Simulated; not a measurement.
# LiSi3Ni: what a guessed cell relaxes into, part 2 of 2

The task: take a trial cell of LiSi3Ni to zero force and stress.

DFT PBE, scalar-relativistic, plane waves, PAW.

## 4. Final relaxation

The end of the coarse run is made exact in the group found at a tolerance of 0.06 Å and reduced to its primitive cell. The moments had died out, so spin is switched off.

input.yaml reads:

```yaml
crystal:
  lattice:
    - [4.4430344339, 0.0, 0.0]
    - [0.0, 4.4430344339, 0.0]
    - [0.0, 0.0, 4.4430344339]
  atoms:
    - { symbol: Li, position: [0.5, 0.5, 0.5] }
    - { symbol: Si, position: [0.5, 0.0, 0.0] }
    - { symbol: Si, position: [0.0, 0.5, 0.0] }
    - { symbol: Si, position: [0.0, 0.0, 0.5] }
    - { symbol: Ni, position: [0.0, 0.0, 0.0] }
basis:
  ecutwfc: 420
kpoints:
  mp_grid: { grid: [8, 8, 8] }
hamiltonian:
  xc: pbe
scf:
  occupations: { method: gaussian, width: 0.1 }
output:
  forces: true
  stress: true
  eigenvalues: true
relax:
  adjacent_minimum: "off"
  f_tol: 0.01
  max_steps: 80
  cell: { stress_tol: 0.05 }
```

Run with:

```bash
$ dft run input.yaml --threads 1 --pin off --max-ram 2048MiB --backend cpu --events-out ev --progress --plain --runs-dir out
```

The log of the run, cut to the lines that bear on the results:

```text
Warning: RAYON_NUM_THREADS=1 ignored (pool sized by the plan → 1); use --threads N
[...]
Pseudopotentials: kind: paw
Pseudopotential: Li, paw, valence charge 3, recommended cutoff 420 eV (normal), Li.paw
Pseudopotential: Si, paw, valence charge 4, recommended cutoff 420 eV (normal), Si.paw
Pseudopotential: Ni, paw, valence charge 18, recommended cutoff 420 eV (normal), Ni.paw
Functional definition: PBE
[...]
Crystal: 5 atoms, lattice volume = 87.708 Å³
Basis set: ecut = 420 eV, 1743 PW (Γ), exchange–correlation on 60×60×60 points (8 copies of the dense FFT grid, shifted against one another)
Bands: 22, of which v1, the nominal top of the filled ones, is band 17 counted from 1 (16 counted from 0)
Symmetry: 48 space group operations
Space group: Pm-3m (ITA 221), of the structure as read, at distance tolerance 4.4e-5 Å
k-points: 35 of 512
[...]
       -0.000000       0.003586      -0.000000
        0.000000      -0.000000       0.003586
  P = ⅓ Tr σ = 0.0036 GPa (0.036 kbar)
--- Band table (eV; the first three rows and the last of 35) ---
[... band rows left out ...]
[...]
--- Relaxed structure (3 steps of the walk, 3 accepted, 1 SCFs on fresh bases) ---
  F+E_penalty+E_count = -7950.19350470 eV   max|allowed force component| = 1.012e-30 eV/Å   (the final SCF, on the basis selected at the relaxed cell)
  cell:  # Å, volume = 88.3593 Å³
    - [4.454005864954165, 2.7284007545485834e-34, 2.407412430484045e-34]
    - [1.6049416203226965e-35, 4.454005864954165, 1.2839532962581572e-34]
    - [2.407412430484045e-34, 1.2839532962581572e-34, 4.454005864954165]
  atoms:
    - { symbol: Li, position: [0.5, 0.5, 0.5] }
    - { symbol: Si, position: [0.5, -2.7091984839444e-37, 4.515330806560547e-38] }
    - { symbol: Si, position: [7.224529290578118e-37, 0.5, -1.1288327016710072e-38] }
    - { symbol: Si, position: [6.660112939777584e-37, 2.088340498026442e-37, 0.5] }
    - { symbol: Ni, position: [1.580365782356089e-37, 4.346005901327196e-37, 4.5153308065398427e-38] }
```

Wall time 9.4 s (1 thread of Intel Xeon 6975P-C (Granite Rapids), shared host); peak memory 0.41 GiB.

The steps of the relaxation:

| step | energy from step 1 (eV/cell) | largest force component (eV/Å) | pressure (GPa) | volume (Å³) |
| --- | --- | --- | --- | --- |
| 1 | 0.0000 | 0.0000 | 0.52 | 87.71 |
| 2 | -0.0008 | 0.0000 | 0.22 | 88.09 |
| 3 | -0.0010 | 0.0000 | 0.00 | 88.36 |
| 4 | -0.0011 | 0.0000 | 0.00 | 88.36 |

Step 1 is the start. Step 4 repeats the geometry before it on a plane-wave basis chosen anew for that cell, so its energy need not be comparable with the rows above.

|  | before | after | change |
| --- | --- | --- | --- |
| a (Å) | 4.443 | 4.454 | +0.2 % |
| b (Å) | 4.443 | 4.454 | +0.2 % |
| c (Å) | 4.443 | 4.454 | +0.2 % |
| volume (Å³/atom) | 17.54 | 17.67 | +0.7 % |
| shortest distance (Å) | 2.222 | 2.227 | +0.2 % |
| space group (0.01 Å) | Pm-3m | Pm-3m | same |

The run keeps the 48 symmetry operations of the start, so it could not have lowered the symmetry.

## 5. Summary of results

This closing draws on all 2 parts. Changes of volume or cell count from the first structure of part 1.

| quantity | value |
| --- | --- |
| symmetry at the end (tolerance 0.05 Å) | space group Pm-3m (No. 221) |
| conventional cell | a = 4.454 Å, b = 4.454 Å, c = 4.454 Å, α = 90.00°, β = 90.00°, γ = 90.00° |
| volume | 17.67 Å³/atom |
| energy over the elements | +0.33 eV/atom |
| gap on the mesh | none (metal) |

**Reading.** The space group Pm-3m (No. 221) is kept, and the volume per atom grows by 61.3 % from the first guess. With a positive formation energy it can't be a ground state. No finished test with a distortion of lower symmetry is shown, so the end may be a saddle point. A spin-polarised run here lost its starting moments, which speaks against magnetism, though one start doesn't rule it out. Other magnetic orders were not searched.
